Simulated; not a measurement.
# Cs2As: what a guessed cell relaxes into, part 2 of 3

Where does this trial cell of Cs2As go when cell and atoms are let free?

DFT PBE, scalar-relativistic, plane waves, PAW. The steps go on from the part before.

## (3) Rough relaxation on the coarse mesh

input.yaml

```yaml
crystal:
  lattice:
    - [5.83499105, 0.0, 0.0]
    - [-2.91749485, 5.05325011, 0.0]
    - [0.0, 0.0, 19.0]
  atoms:
    - { symbol: Cs, position: [0.66666667, 0.33333333, 0.36893663] }
    - { symbol: Cs, position: [0.33333333, 0.66666667, 0.63106337] }
    - { symbol: As, position: [0.66666667, 0.33333333, 0.54993323] }
  periodic: [true, true, false]
basis:
  ecutwfc: 420
kpoints:
  mp_grid: { grid: [3, 3, 1] }
hamiltonian:
  xc: pbe
scf:
  occupations: { method: gaussian, width: 0.1 }
  lower_state_search: "off"
output:
  forces: true
  stress: true
  eigenvalues: true
relax:
  adjacent_minimum: "off"
  f_tol: 0.04
  max_steps: 70
  cell: { stress_2d_tol: 0.16 }
```

Launch:

```console
dft run input.yaml --threads 1 --pin off --max-ram 2048MiB --backend cpu --events-out ev --progress --plain --runs-dir out
```

The log of the run:

```text
Warning: crystal.periodic: the lattice vector that does not repeat stood 0.000° off the slab's normal, 19.000 Å along it as the deck builds it. The run solves the slab on a vector along the normal, 33.761 Å long, with every atom where it was (on the deck's vector they left 14.02 Å outside them, and the widest stretch free of ions among them is 3.44 Å). A fractional position that the run reports is one of the run's cell, which starts as this one, and not of the deck's: it goes into a deck with that cell's vectors. The slab on that cell runs as it stands in a deck that lists each atom with its symbol and moment, types crystal.periodic and leaves out crystal.checkpoint, crystal.saddle_side, crystal.structure_sha256, crystal.space_group, crystal.setting, crystal.reduce_to_primitive, crystal.supercell, crystal.defects and each atom's wyckoff. Where those keys changed the vectors of the plane, lay the indices of each lattice_plane and lattice_line anew on these rows. Along the normal they count this vector already. An outside_sphere can name other atoms there (type this run's as sites). In the order of the run's atom list the slab is: crystal.lattice: [[5.83499105, 0.0, 0.0], [-2.91749485, 5.05325011, 0.0], [0.0, -0.0, 33.76081612]]; position: [0.66666667, 0.33333333, 0.20763111724207925]; position: [0.33333333, 0.66666667, 0.3551514864860441]; position: [0.66666667, 0.33333333, 0.3094928550560169];
Warning: the atoms were moved onto the symmetric positions of the space group found under crystal.symmetry.tolerance 1.0e-5 (fractional; no operation is sought that the atoms, as they stand in a round, miss by more than twice it, and no atom is moved by as much as it), and the run uses the moved positions. Before a round's move an operation carried an atom to 7.78e-8 Å from where it should land, the largest such distance. Atom 0 (counting from 0) moved farthest, by 3.37e-8 Å; the longest move in fractions of the cell, of whichever atom, is 4.7e-4 of the tolerance, in 1 round. To run the atoms as typed, lower crystal.symmetry.tolerance until the operations that they miss are no longer found, or set crystal.symmetry.detect: false (a key that needs symmetry detection or time reversal refuses this as the deck is read). The cell that the run holds for the slab and the positions used, fractions of it, in the order of the run's atom list, to be typed as slab_cell_height_set says: crystal.lattice: [[5.8349908362910226, -3.8971143181327097e-7, 0.0], [-2.9174950806455113, 5.0532504899331485, 0.0], [0.0, 0.0, 33.76081612]]; position: [0.6666666666666667, 0.33333333333333337, 0.20763111724207925]; position: [0.3333333333333333, 0.6666666666666666, 0.3551514864860441]; position: [0.6666666666666667, 0.33333333333333337, 0.3094928550560169]; The lattice was moved too: crystal.lattice misses the space group found at crystal.symmetry.tolerance 1.0e-5 in a digit that the deck types, which is why this is a warning: making the lattice exact moves one of its numbers by a whole unit of that number's last typed decimal, or more. The operation that it misses by the most changes a squared length by the fraction 2.67e-7. The run uses the lattice that is a stretch of the typed one, with no rotation, onto the one that keeps every operation to a double's rounding (on a very oblique basis the stretch itself rounds by more); the deck's lattice vector that moved farthest moved by 4.44e-7 Å. To run the lattice as typed, set crystal.symmetry.tolerance under 6.70e-9, the least fraction by which an operation that the lattice misses changes a squared length (the same key also sets how far an atom may lie from its image, so lowering it can lose operations that the atoms keep only within it), or set crystal.symmetry.detect: false, as for the atoms. crystal.lattice made exact, in Å and degrees: [[5.8349908362910226, -3.8971143181327097e-7, 0.0], [-2.9174950806455113, 5.0532504899331485, 0.0], [0.0, 0.0, 33.76081612]]. It is of the cell that the run set for the slab: pasted over the deck's crystal.lattice together with the atoms' positions on it (this notice's atoms.positions_frac where the atoms moved, else slab_cell_height_set's deck.positions_frac) it runs the same cell (given as lengths and angles, that cell in the form's own orientation, a rigid turn of the misfit's size from the one run here, for which a checkpoint.post_process_only pass over this run's state can be refused: where this run relaxes nothing, give such a pass this deck's own crystal.lattice, as typed; behind a relaxation, as crystal.lattice, the state's own cell, identity.cell in its checkpoint.json), and a matrix so pasted ends this notice, except on a very skew basis of the lattice, where the rounding of the pasted numbers themselves can read as a misfit: the cell is then moved again, and that move is told again. The lattice as run is in this notice's lattice.as_run_ang field (Run.prep()["deck_notices"] in Python, the deck_notice line of an events file, deck_notices of dft run --dry-run=json, or deck_notices in record.json in the deck's checkpoint.write directory).
Warning: RAYON_NUM_THREADS=1 ignored (pool sized by the plan → 1); use --threads N
crystal.periodic: the lattice vector that does not repeat stood 0.000° off the slab's normal, 19.000 Å along it as the deck builds it. The run solves the slab on a vector along the normal, 33.761 Å long, with every atom where it was (on the deck's vector they left 14.02 Å outside them, and the widest stretch free of ions among them is 3.44 Å). A fractional position that the run reports is one of the run's cell, which starts as this one, and not of the deck's: it goes into a deck with that cell's vectors. The slab on that cell runs as it stands in a deck that lists each atom with its symbol and moment, types crystal.periodic and leaves out crystal.checkpoint, crystal.saddle_side, crystal.structure_sha256, crystal.space_group, crystal.setting, crystal.reduce_to_primitive, crystal.supercell, crystal.defects and each atom's wyckoff. Where those keys changed the vectors of the plane, lay the indices of each lattice_plane and lattice_line anew on these rows. Along the normal they count this vector already. An outside_sphere can name other atoms there (type this run's as sites). In the order of the run's atom list the slab is: crystal.lattice: [[5.83499105, 0.0, 0.0], [-2.91749485, 5.05325011, 0.0], [0.0, -0.0, 33.76081612]]; position: [0.66666667, 0.33333333, 0.20763111724207925]; position: [0.33333333, 0.66666667, 0.3551514864860441]; position: [0.66666667, 0.33333333, 0.3094928550560169];
Engine: dft, aarch64-unknown-linux-gnu
Pseudopotentials: kind: paw
Pseudopotential: Cs, paw, valence charge 9, recommended cutoff 420 eV (normal), Cs.paw
Pseudopotential: As, paw, valence charge 15, recommended cutoff 420 eV (normal), As.paw
Functional definition: PBE
  parameter kappa = 0.804
  parameter beta = 0.06672455060314922
  exchange = pbe_x(kappa = kappa, mu = beta*pi^2/3)
  correlation = pbe_c(beta = beta)
Crystal: 3 atoms, lattice volume = 995.460 Å³
Basis set: ecut = 420 eV, 19469 PW (Γ), exchange–correlation on 80×80×480 points (8 copies of the dense FFT grid, shifted against one another)
Bands: 21, of which v1, the nominal top of the filled ones, is band 17 counted from 1 (16 counted from 0)
Symmetry: 6 space group operations
Space group: P3m1 (ITA 156), of the structure as read, at distance tolerance 1.0e-4 Å
k-points: 3 of 9 (time reversal used)
Non-local potential: Cs, projectors of the file, l = 0: 3, l = 1: 2, l = 2: 2, l = 3: 2
Non-local potential: As, projectors of the file, l = 0: 2, l = 1: 2, l = 2: 3, l = 3: 1
PAW form: soft (Blöchl's): semilocal exchange-correlation on the pseudo side does not see the compensation charge
PAW one-centre angular grid: Cs, 194 points (default); XC on 64 Gauss nodes
PAW one-centre angular grid: As, 590 points (default); XC on 64 Gauss nodes
Initial density: superposition of atomic densities (neutral atoms: chi_scale 0, normalization atom), corrected by the library's trained network
Initial wavefunctions: pseudopotential atomic-orbital guess
Functional: x = pbe(κ = 0.804, μ = 0.2195149727645171), c = pbe(β = 0.06672455060314922)
SCF iter   1: F=—  HF=-16196.836278 eV  |F-HF|=—  |Δ(HF+E_count)|=         —  Δρ=1.38e-3  dr2=4.04e-1  ethr=1.77e-3  ⟨swp⟩=11.3  Hψ=432  notcnv=0
preconditioner: auto → LDOS  [insulator: Δε(μ)=0.199 eV  Ē_g=1.543 eV  σ=0.100 eV  W_gap=0.60  n_scr=70 (ndim 8)  ℏωp=2.6 eV  f_vac=0.713  D(μ)=9.06/eV (n_scr^D=30)  ε∞_Penn≈3.9  β→1.0]
SCF iter   2: F=—  HF=-16196.964390 eV  |F-HF|=—  |Δ(HF+E_count)|=   1.28e-1  Δρ=2.43e-3  dr2=1.58e0  ethr=1.22e-3  ⟨swp⟩=3.3  Hψ=120  notcnv=0  recentre
SCF iter   3: F=—  HF=-16196.816527 eV  |F-HF|=—  |Δ(HF+E_count)|=   1.48e-1  Δρ=7.45e-4  dr2=8.34e-2  ethr=1.22e-3  ⟨swp⟩=3.3  Hψ=152  notcnv=0
SCF iter   4: F=—  HF=-16196.813153 eV  |F-HF|=—  |Δ(HF+E_count)|=   3.37e-3  Δρ=3.53e-4  dr2=7.43e-3  ethr=2.53e-4  ⟨swp⟩=2.0  Hψ=86  notcnv=0
SCF iter   5: F=—  HF=-16196.813666 eV  |F-HF|=—  |Δ(HF+E_count)|=   5.13e-4  Δρ=1.27e-4  dr2=1.18e-3  ethr=2.25e-5  ⟨swp⟩=2.0  Hψ=68  notcnv=0
SCF iter   6: F=—  HF=-16196.814077 eV  |F-HF|=—  |Δ(HF+E_count)|=   4.10e-4  Δρ=5.91e-5  dr2=3.83e-4  ethr=3.57e-6  ⟨swp⟩=2.0  Hψ=83  notcnv=0
SCF iter   7: F=—  HF=-16196.814107 eV  |F-HF|=—  |Δ(HF+E_count)|=   3.02e-5  Δρ=2.04e-5  dr2=1.30e-5  ethr=1.16e-6  ⟨swp⟩=1.0  Hψ=63  notcnv=0
SCF iter   8: F=—  HF=-16196.814061 eV  |F-HF|=—  |Δ(HF+E_count)|=   4.59e-5  Δρ=6.68e-6  dr2=1.75e-6  ethr=3.95e-8  ⟨swp⟩=3.0  Hψ=104  notcnv=0
SCF iter   9: F=—  HF=-16196.814062 eV  |F-HF|=—  |Δ(HF+E_count)|=   1.33e-6  Δρ=2.84e-6  dr2=4.88e-7  ethr=5.30e-9  ⟨swp⟩=2.0  Hψ=90  notcnv=0
SCF iter  10: F=-16196.814063 eV  HF=-16196.814063 eV  |F-HF|=2.81e-8  |Δ(HF+E_count)|=   9.22e-8  Δρ=1.07e-6  dr2=7.12e-8  ethr=3.03e-10  ⟨swp⟩=11.0  Hψ=397  notcnv=0
SCF 1 converged in 10 iterations: F = -16196.814063 eV  dr2 = 7.12e-8
relax step   1: F+E_penalty+E_count = -16196.81406251 eV  Δ(F+E_penalty+E_count) = +0.000e0 eV  max|allowed force component| = 3.512e-1 eV/Å  Δτ_max = 0.0000 Å  P = -0.317 N/m  Ω = 995.460 Å³  fix = [c, alpha, beta]  reactions: c +0.000 N/m  (10 SCF iters, dr2 threshold 1.00e-7 eV, accepted)
Crystal: 3 atoms, lattice volume = 996.174 Å³
Initial density: handed on by an earlier stage of this run
Initial wavefunctions: those handed on with the density
iter 1 solved again at ethr=3.14e-4 eV; its pass at ethr=3.10e-3 eV (dr2=1.03e-1 eV) is discarded
SCF iter   1: F=—  HF=-16196.870292 eV  |F-HF|=—  |Δ(HF+E_count)|=         —  Δρ=9.85e-4  dr2=7.35e-2  ethr=3.14e-4  ⟨swp⟩=1.0  Hψ=351  notcnv=0
preconditioner: auto → LDOS  [metal: Δε(μ)=0.047 eV  Ē_g=1.749 eV  σ=0.100 eV  W_gap=0.26  n_scr=70 (ndim 8)  ℏωp=2.6 eV  f_vac=0.719  D(μ)=11.56/eV (n_scr^D=56)  β→1.0]
SCF iter   2: F=—  HF=-16196.867444 eV  |F-HF|=—  |Δ(HF+E_count)|=   2.85e-3  Δρ=3.75e-4  dr2=1.23e-2  ethr=2.23e-4  ⟨swp⟩=2.0  Hψ=69  notcnv=0
SCF iter   3: F=—  HF=-16196.867428 eV  |F-HF|=—  |Δ(HF+E_count)|=   1.53e-5  Δρ=2.74e-4  dr2=1.66e-3  ethr=3.74e-5  ⟨swp⟩=2.0  Hψ=79  notcnv=0
SCF iter   4: F=—  HF=-16196.867406 eV  |F-HF|=—  |Δ(HF+E_count)|=   2.26e-5  Δρ=6.98e-5  dr2=1.34e-4  ethr=5.04e-6  ⟨swp⟩=2.0  Hψ=75  notcnv=0
SCF iter   5: F=—  HF=-16196.867420 eV  |F-HF|=—  |Δ(HF+E_count)|=   1.45e-5  Δρ=2.82e-5  dr2=2.02e-5  ethr=4.07e-7  ⟨swp⟩=2.0  Hψ=91  notcnv=0
SCF iter   6: F=—  HF=-16196.867425 eV  |F-HF|=—  |Δ(HF+E_count)|=   4.73e-6  Δρ=1.05e-5  dr2=6.34e-6  ethr=6.11e-8  ⟨swp⟩=2.7  Hψ=126  notcnv=0
SCF iter   7: F=—  HF=-16196.867425 eV  |F-HF|=—  |Δ(HF+E_count)|=   7.30e-8  Δρ=4.75e-6  dr2=1.57e-6  ethr=1.92e-8  ⟨swp⟩=2.0  Hψ=114  notcnv=0
SCF iter   8: F=—  HF=-16196.867425 eV  |F-HF|=—  |Δ(HF+E_count)|=   5.48e-7  Δρ=3.17e-6  dr2=4.17e-7  ethr=4.76e-9  ⟨swp⟩=2.0  Hψ=111  notcnv=0
SCF iter   9: F=-16196.867426 eV  HF=-16196.867425 eV  |F-HF|=5.15e-8  |Δ(HF+E_count)|=   6.42e-8  Δρ=1.70e-6  dr2=1.29e-7  ethr=9.09e-10  ⟨swp⟩=9.7  Hψ=310  notcnv=0
SCF 2 converged in 9 iterations: F = -16196.867426 eV  dr2 = 1.29e-7
relax step   2: F+E_penalty+E_count = -16196.86742551 eV  Δ(F+E_penalty+E_count) = -5.336e-2 eV  max|allowed force component| = 2.820e-1 eV/Å  Δτ_max = 0.1177 Å  P = -0.203 N/m  Ω = 996.174 Å³  energy of the carried Pulay correction = -2.078e-6 eV  fix = [c, alpha, beta]  reactions: c -0.000 N/m  (9 SCF iters, dr2 threshold 3.00e-7 eV, accepted)
Crystal: 3 atoms, lattice volume = 996.341 Å³
iter 1 solved again at ethr=4.65e-4 eV; its pass at ethr=3.10e-3 eV (dr2=1.53e-1 eV) is discarded
SCF iter   1: F=—  HF=-16196.932368 eV  |F-HF|=—  |Δ(HF+E_count)|=         —  Δρ=1.65e-3  dr2=1.32e-1  ethr=4.65e-4  ⟨swp⟩=1.0  Hψ=402  notcnv=0
preconditioner: auto → LDOS  [metal: Δε(μ)=0.097 eV  Ē_g=1.860 eV  σ=0.100 eV  W_gap=0.48  n_scr=70 (ndim 8)  ℏωp=2.6 eV  f_vac=0.732  D(μ)=10.98/eV (n_scr^D=56)  β→1.0]
SCF iter   2: F=—  HF=-16196.922350 eV  |F-HF|=—  |Δ(HF+E_count)|=   1.00e-2  Δρ=5.81e-4  dr2=6.84e-3  ethr=3.99e-4  ⟨swp⟩=2.7  Hψ=85  notcnv=0
SCF iter   3: F=—  HF=-16196.923266 eV  |F-HF|=—  |Δ(HF+E_count)|=   9.16e-4  Δρ=2.94e-4  dr2=1.99e-3  ethr=2.07e-5  ⟨swp⟩=2.0  Hψ=105  notcnv=0
SCF iter   4: F=—  HF=-16196.923498 eV  |F-HF|=—  |Δ(HF+E_count)|=   2.33e-4  Δρ=1.99e-4  dr2=9.92e-4  ethr=6.04e-6  ⟨swp⟩=2.0  Hψ=101  notcnv=0
SCF iter   5: F=—  HF=-16196.923496 eV  |F-HF|=—  |Δ(HF+E_count)|=   1.97e-6  Δρ=5.13e-5  dr2=3.42e-4  ethr=3.01e-6  ⟨swp⟩=2.0  Hψ=76  notcnv=0
SCF iter   6: F=—  HF=-16196.923517 eV  |F-HF|=—  |Δ(HF+E_count)|=   2.02e-5  Δρ=3.21e-5  dr2=3.74e-5  ethr=1.04e-6  ⟨swp⟩=1.7  Hψ=65  notcnv=0
SCF iter   7: F=—  HF=-16196.923459 eV  |F-HF|=—  |Δ(HF+E_count)|=   5.72e-5  Δρ=1.74e-5  dr2=8.15e-6  ethr=1.13e-7  ⟨swp⟩=3.0  Hψ=124  notcnv=0
SCF iter   8: F=—  HF=-16196.923462 eV  |F-HF|=—  |Δ(HF+E_count)|=   2.71e-6  Δρ=1.03e-5  dr2=6.20e-6  ethr=2.47e-8  ⟨swp⟩=2.0  Hψ=114  notcnv=0
SCF iter   9: F=-16196.923462 eV  HF=-16196.923462 eV  |F-HF|=4.41e-8  |Δ(HF+E_count)|=   1.70e-7  Δρ=2.64e-6  dr2=2.09e-7  ethr=9.09e-10  ⟨swp⟩=8.3  Hψ=338  notcnv=0
SCF 3 converged in 9 iterations: F = -16196.923462 eV  dr2 = 2.09e-7
relax step   3: F+E_penalty+E_count = -16196.92346194 eV  Δ(F+E_penalty+E_count) = -5.604e-2 eV  max|allowed force component| = 8.975e-2 eV/Å  Δτ_max = 0.1933 Å  P = -0.014 N/m  Ω = 996.341 Å³  energy of the carried Pulay correction = -2.564e-6 eV  fix = [c, alpha, beta]  reactions: c -0.000 N/m  (9 SCF iters, dr2 threshold 3.00e-7 eV, accepted)
[... 14 lines left out ...]
relax step   4: F+E_penalty+E_count = -16196.93228893 eV  Δ(F+E_penalty+E_count) = -8.827e-3 eV  max|allowed force component| = 4.287e-2 eV/Å  Δτ_max = 0.1206 Å  P = +0.093 N/m  Ω = 1000.450 Å³  energy of the carried Pulay correction = -1.450e-5 eV  fix = [c, alpha, beta]  reactions: c +0.000 N/m  (9 SCF iters, dr2 threshold 3.00e-7 eV, accepted)
[... 13 lines left out ...]
relax step   5: F+E_penalty+E_count = -16196.93357585 eV  Δ(F+E_penalty+E_count) = -1.287e-3 eV  max|allowed force component| = 2.337e-3 eV/Å  Δτ_max = 0.0262 Å  P = +0.099 N/m  Ω = 1005.072 Å³  energy of the carried Pulay correction = -2.786e-5 eV  fix = [c, alpha, beta]  reactions: c +0.000 N/m  (8 SCF iters, dr2 threshold 1.15e-7 eV, accepted)
Initial wavefunctions: pseudopotential atomic-orbital guess (no wavefunctions were taken with the density)
iter 1 solved again at ethr=2.37e-6 eV; its pass at ethr=3.10e-3 eV (dr2=7.82e-4 eV) is discarded
SCF iter   1: F=—  HF=-16196.933632 eV  |F-HF|=—  |Δ(HF+E_count)|=         —  Δρ=2.06e-6  dr2=4.65e-8  ethr=2.37e-6  ⟨swp⟩=5.0  Hψ=571  notcnv=0
eigensolver tolerance schedule: the retry pair's looser diagonalisation over-reported the residual by 16821.45 of it (diagonalisation noise at an unbounded share of the residual, at the tolerance the schedule requests for it); recorded, not acted on — ethr = c·dr2/N_el stays at c = 1.0e-1
preconditioner: auto → LDOS  [insulator: Δε(μ)=0.124 eV  Ē_g=1.787 eV  σ=0.100 eV  W_gap=0.59  n_scr=70 (ndim 8)  ℏωp=2.6 eV  f_vac=0.736  D(μ)=9.59/eV (n_scr^D=44)  ε∞_Penn≈3.1  β→1.0]
SCF iter   2: F=—  HF=-16196.933603 eV  |F-HF|=—  |Δ(HF+E_count)|=   2.89e-5  Δρ=1.17e-6  dr2=1.91e-8  ethr=1.41e-10  ⟨swp⟩=5.0  Hψ=204  notcnv=0
SCF iter   3: F=—  HF=-16196.933602 eV  |F-HF|=—  |Δ(HF+E_count)|=   7.41e-7  Δρ=4.59e-7  dr2=3.44e-9  ethr=5.79e-11  ⟨swp⟩=2.0  Hψ=115  notcnv=0
SCF iter   4: F=—  HF=-16196.933603 eV  |F-HF|=—  |Δ(HF+E_count)|=   7.16e-7  Δρ=2.03e-7  dr2=4.07e-9  ethr=1.04e-11  ⟨swp⟩=2.0  Hψ=115  notcnv=0
SCF iter   5: F=—  HF=-16196.933603 eV  |F-HF|=—  |Δ(HF+E_count)|=   6.89e-8  Δρ=1.72e-7  dr2=5.46e-10  ethr=1.04e-11  ⟨swp⟩=2.0  Hψ=70  notcnv=0
SCF iter   6: F=—  HF=-16196.933603 eV  |F-HF|=—  |Δ(HF+E_count)|=   6.89e-8  Δρ=8.03e-8  dr2=1.91e-10  ethr=1.65e-12  ⟨swp⟩=2.0  Hψ=114  notcnv=0
SCF iter   7: F=—  HF=-16196.933603 eV  |F-HF|=—  |Δ(HF+E_count)|=   1.87e-8  Δρ=4.70e-8  dr2=1.41e-10  ethr=1.00e-12  ⟨swp⟩=11.0  Hψ=280  notcnv=0
SCF iter   8: F=-16196.933603 eV  HF=-16196.933603 eV  |F-HF|=3.14e-9  |Δ(HF+E_count)|=   2.75e-9  Δρ=2.51e-8  dr2=2.90e-11  ethr=1.00e-12  ⟨swp⟩=5.0  Hψ=192  notcnv=0
SCF 6 converged in 8 iterations: F = -16196.933603 eV  dr2 = 2.90e-11
relax step   6: F+E_penalty+E_count = -16196.93360303 eV  Δ(F+E_penalty+E_count) = -2.718e-5 eV  max|allowed force component| = 2.357e-3 eV/Å  Δτ_max = 0.0000 Å  P = +0.099 N/m  Ω = 1005.072 Å³  fix = [c, alpha, beta]  reactions: c +0.000 N/m  stress off target by 9.95e-2 N/m on what of the cell is left free  SCF on the basis re-selected at this cell (its energy is not comparable with the rows above)  (8 SCF iters)
basis re-selected at this cell: Δ(F+E_penalty+E_count) = -2.718e-5 eV, ΔP = +0.000 N/m vs the last step (what re-selecting the basis moved, of the pressure what is left beyond the Pulay correction that the steps carried, after the strain that the cell walked since its last selection, with what the two solves' SCF thresholds leave and, on support functions, any second-order correction that the steps lacked; it is no measure of the basis error at this ecutwfc). This SCF's stress stands 9.95e-2 N/m from its target on what of the cell is left free (relax.cell.stress_2d_tol is 1.60e-1 N/m) and its largest allowed force component is 2.36e-3 eV/Å (relax.f_tol is 4.00e-2 eV/Å): within both
SCF converged after 8 iterations
Free energy (F): -16196.933603 eV
Harris-Foulkes:  -16196.933603 eV  (|F-HF|=3.14e-9)
Internal energy: -16196.885634 eV  (E = F + TS)
E sigma→0 (E₀):  -16196.909618 eV
Entropy (-TS):   -0.047969 eV (-15.990 meV/atom)
Fermi energy:    -2.458311 eV
--- Per-component energies (eV) ---
  E_band       = -643.242003
  E_kinetic    = 385.955030
  E_local      = -24918.393387  (includes V_loc(G=0)·N_el)
  E_nonlocal   = -610.550109
  E_hartree    = 12318.754438
  E_xc         = -425.613497
  E_vxc        = -329.079565  (∫ρ·V_xc dr)
  E_paw        = -11968.139575  (= ΣΔE_a)
  E_vpaw       = 191.316768  (= ΣTr[D̂ρ^β])
  E_aug_tail   = 0.000005  (compensation charges beyond the density's cutoff)
  E_ewald      = 9021.101461
  E_smearing   = -0.047969  (= −TS)
  E_closure    = -0.000000  (closes the sum)
  Σ components = -16196.933603   (vs F -16196.933603, Δ=0.00e0)
--- Forces (eV/Å), atoms counted from 1 ---
  atom   1  Cs     0.00000000     0.00000000    -0.00049045
  atom   2  Cs    -0.00000000     0.00000000     0.00235704
  atom   3  As     0.00000000    -0.00000000    -0.00186702
  max |Σ_I F_I| component: 4.32e-7 eV/Å
--- 2D stress c σ (N/m, compression-positive) ---
        0.099476       0.000000       0.000000
        0.000000       0.099476       0.000000
        0.000000       0.000000       0.000000
  P = ½ c Tr σ = 0.0995 N/m
--- Band table (eV) ---
  k-point 0: bands = ["-36.5788", "-36.5788", "-36.5321", "-36.5321", "-36.5191", "-25.7768", "-24.2042", "-12.6942", "-12.6489", "-12.6489", "-11.3191", "-11.0151", "-11.0151", "-10.7738", "-3.0614", "-2.5653", "-2.5653", "-2.3710", "-1.2670 (-1.2680°)", "-0.3956", "-0.2094"]
  k-point 1: bands = ["-36.5788", "-36.5788", "-36.5321", "-36.5321", "-36.5191", "-25.7757", "-24.2021", "-12.6990", "-12.6859", "-12.6580", "-11.5284", "-11.1439", "-11.0335", "-10.3938", "-2.8830", "-2.6716", "-2.4213", "-1.8559", "-0.7139 (-0.7142°)", "-0.4184", "0.2311"]
  k-point 2: bands = ["-36.5788", "-36.5787", "-36.5321", "-36.5321", "-36.5191", "-25.7752", "-24.2011", "-12.7017", "-12.6836", "-12.6832", "-11.6047", "-11.1469", "-11.0702", "-10.2660", "-2.7350", "-2.5946", "-2.5452", "-0.9714", "-0.9307", "-0.3466", "0.1541"]
  ° read free of the cell's end (the report's vacuum.weakly_bound_levels)
--- Relaxed structure (5 steps of the walk, 5 accepted, 1 SCFs on fresh bases) ---
  F+E_penalty+E_count = -16196.93360303 eV   max|allowed force component| = 2.357e-3 eV/Å   (the final SCF, on the basis selected at the relaxed cell)
  cell:  # Å, volume = 1005.0723 Å³
    - [5.863094089409903, -3.915884114534194e-7, -8.250969816789137e-131]
    - [-2.9315467055794393, 5.0775886220015725, -3.1397657961390237e-132]
    - [-4.77394899444652e-130, -2.9660083729159723e-130, 33.76081612]
  atoms:
    - { symbol: Cs, position: [0.6666666666666667, 0.33333333333333337, 0.21714322861464633] }
    - { symbol: Cs, position: [0.3333333333333333, 0.6666666666666666, 0.341592982469058] }
    - { symbol: As, position: [0.6666666666666667, 0.33333333333333337, 0.3135392477004359] }
```

It took 61 s on 1 thread of Arm Neoverse V1, shared host; peak memory 0.77 GiB.

The steps of the relaxation:

| step | energy from step 1 (eV/cell) | largest force component (eV/Å) | area (Å²) |
| --- | --- | --- | --- |
| 1 | 0.0000 | 0.3512 | 29.486 |
| 2 | -0.0534 | 0.2820 | 29.507 |
| 3 | -0.1094 | 0.0897 | 29.512 |
| 4 | -0.1182 | 0.0429 | 29.633 |
| 5 | -0.1195 | 0.0023 | 29.770 |
| 6 | -0.1195 | 0.0024 | 29.770 |

Step 1 is the start. The plane-wave basis is chosen anew at step 6, where the geometry repeats and the energy can jump. The program itself set the box along c to 33.8 Å, to cut off the images.

|  | before | after |
| --- | --- | --- |
| a (Å) | 5.835 | 5.863 |
| b (Å) | 5.835 | 5.863 |
| γ (°) | 120.0 | 120.0 |
| area (Å²/atom) | 9.83 | 9.92 |
| thickness between outermost nuclei (Å) | 4.98 | 4.20 |
| shortest distance (Å) | 3.439 | 3.254 |
| layer group | p3m1 (No. 69) | p3m1 (No. 69) |

[end of part 2 of 3]
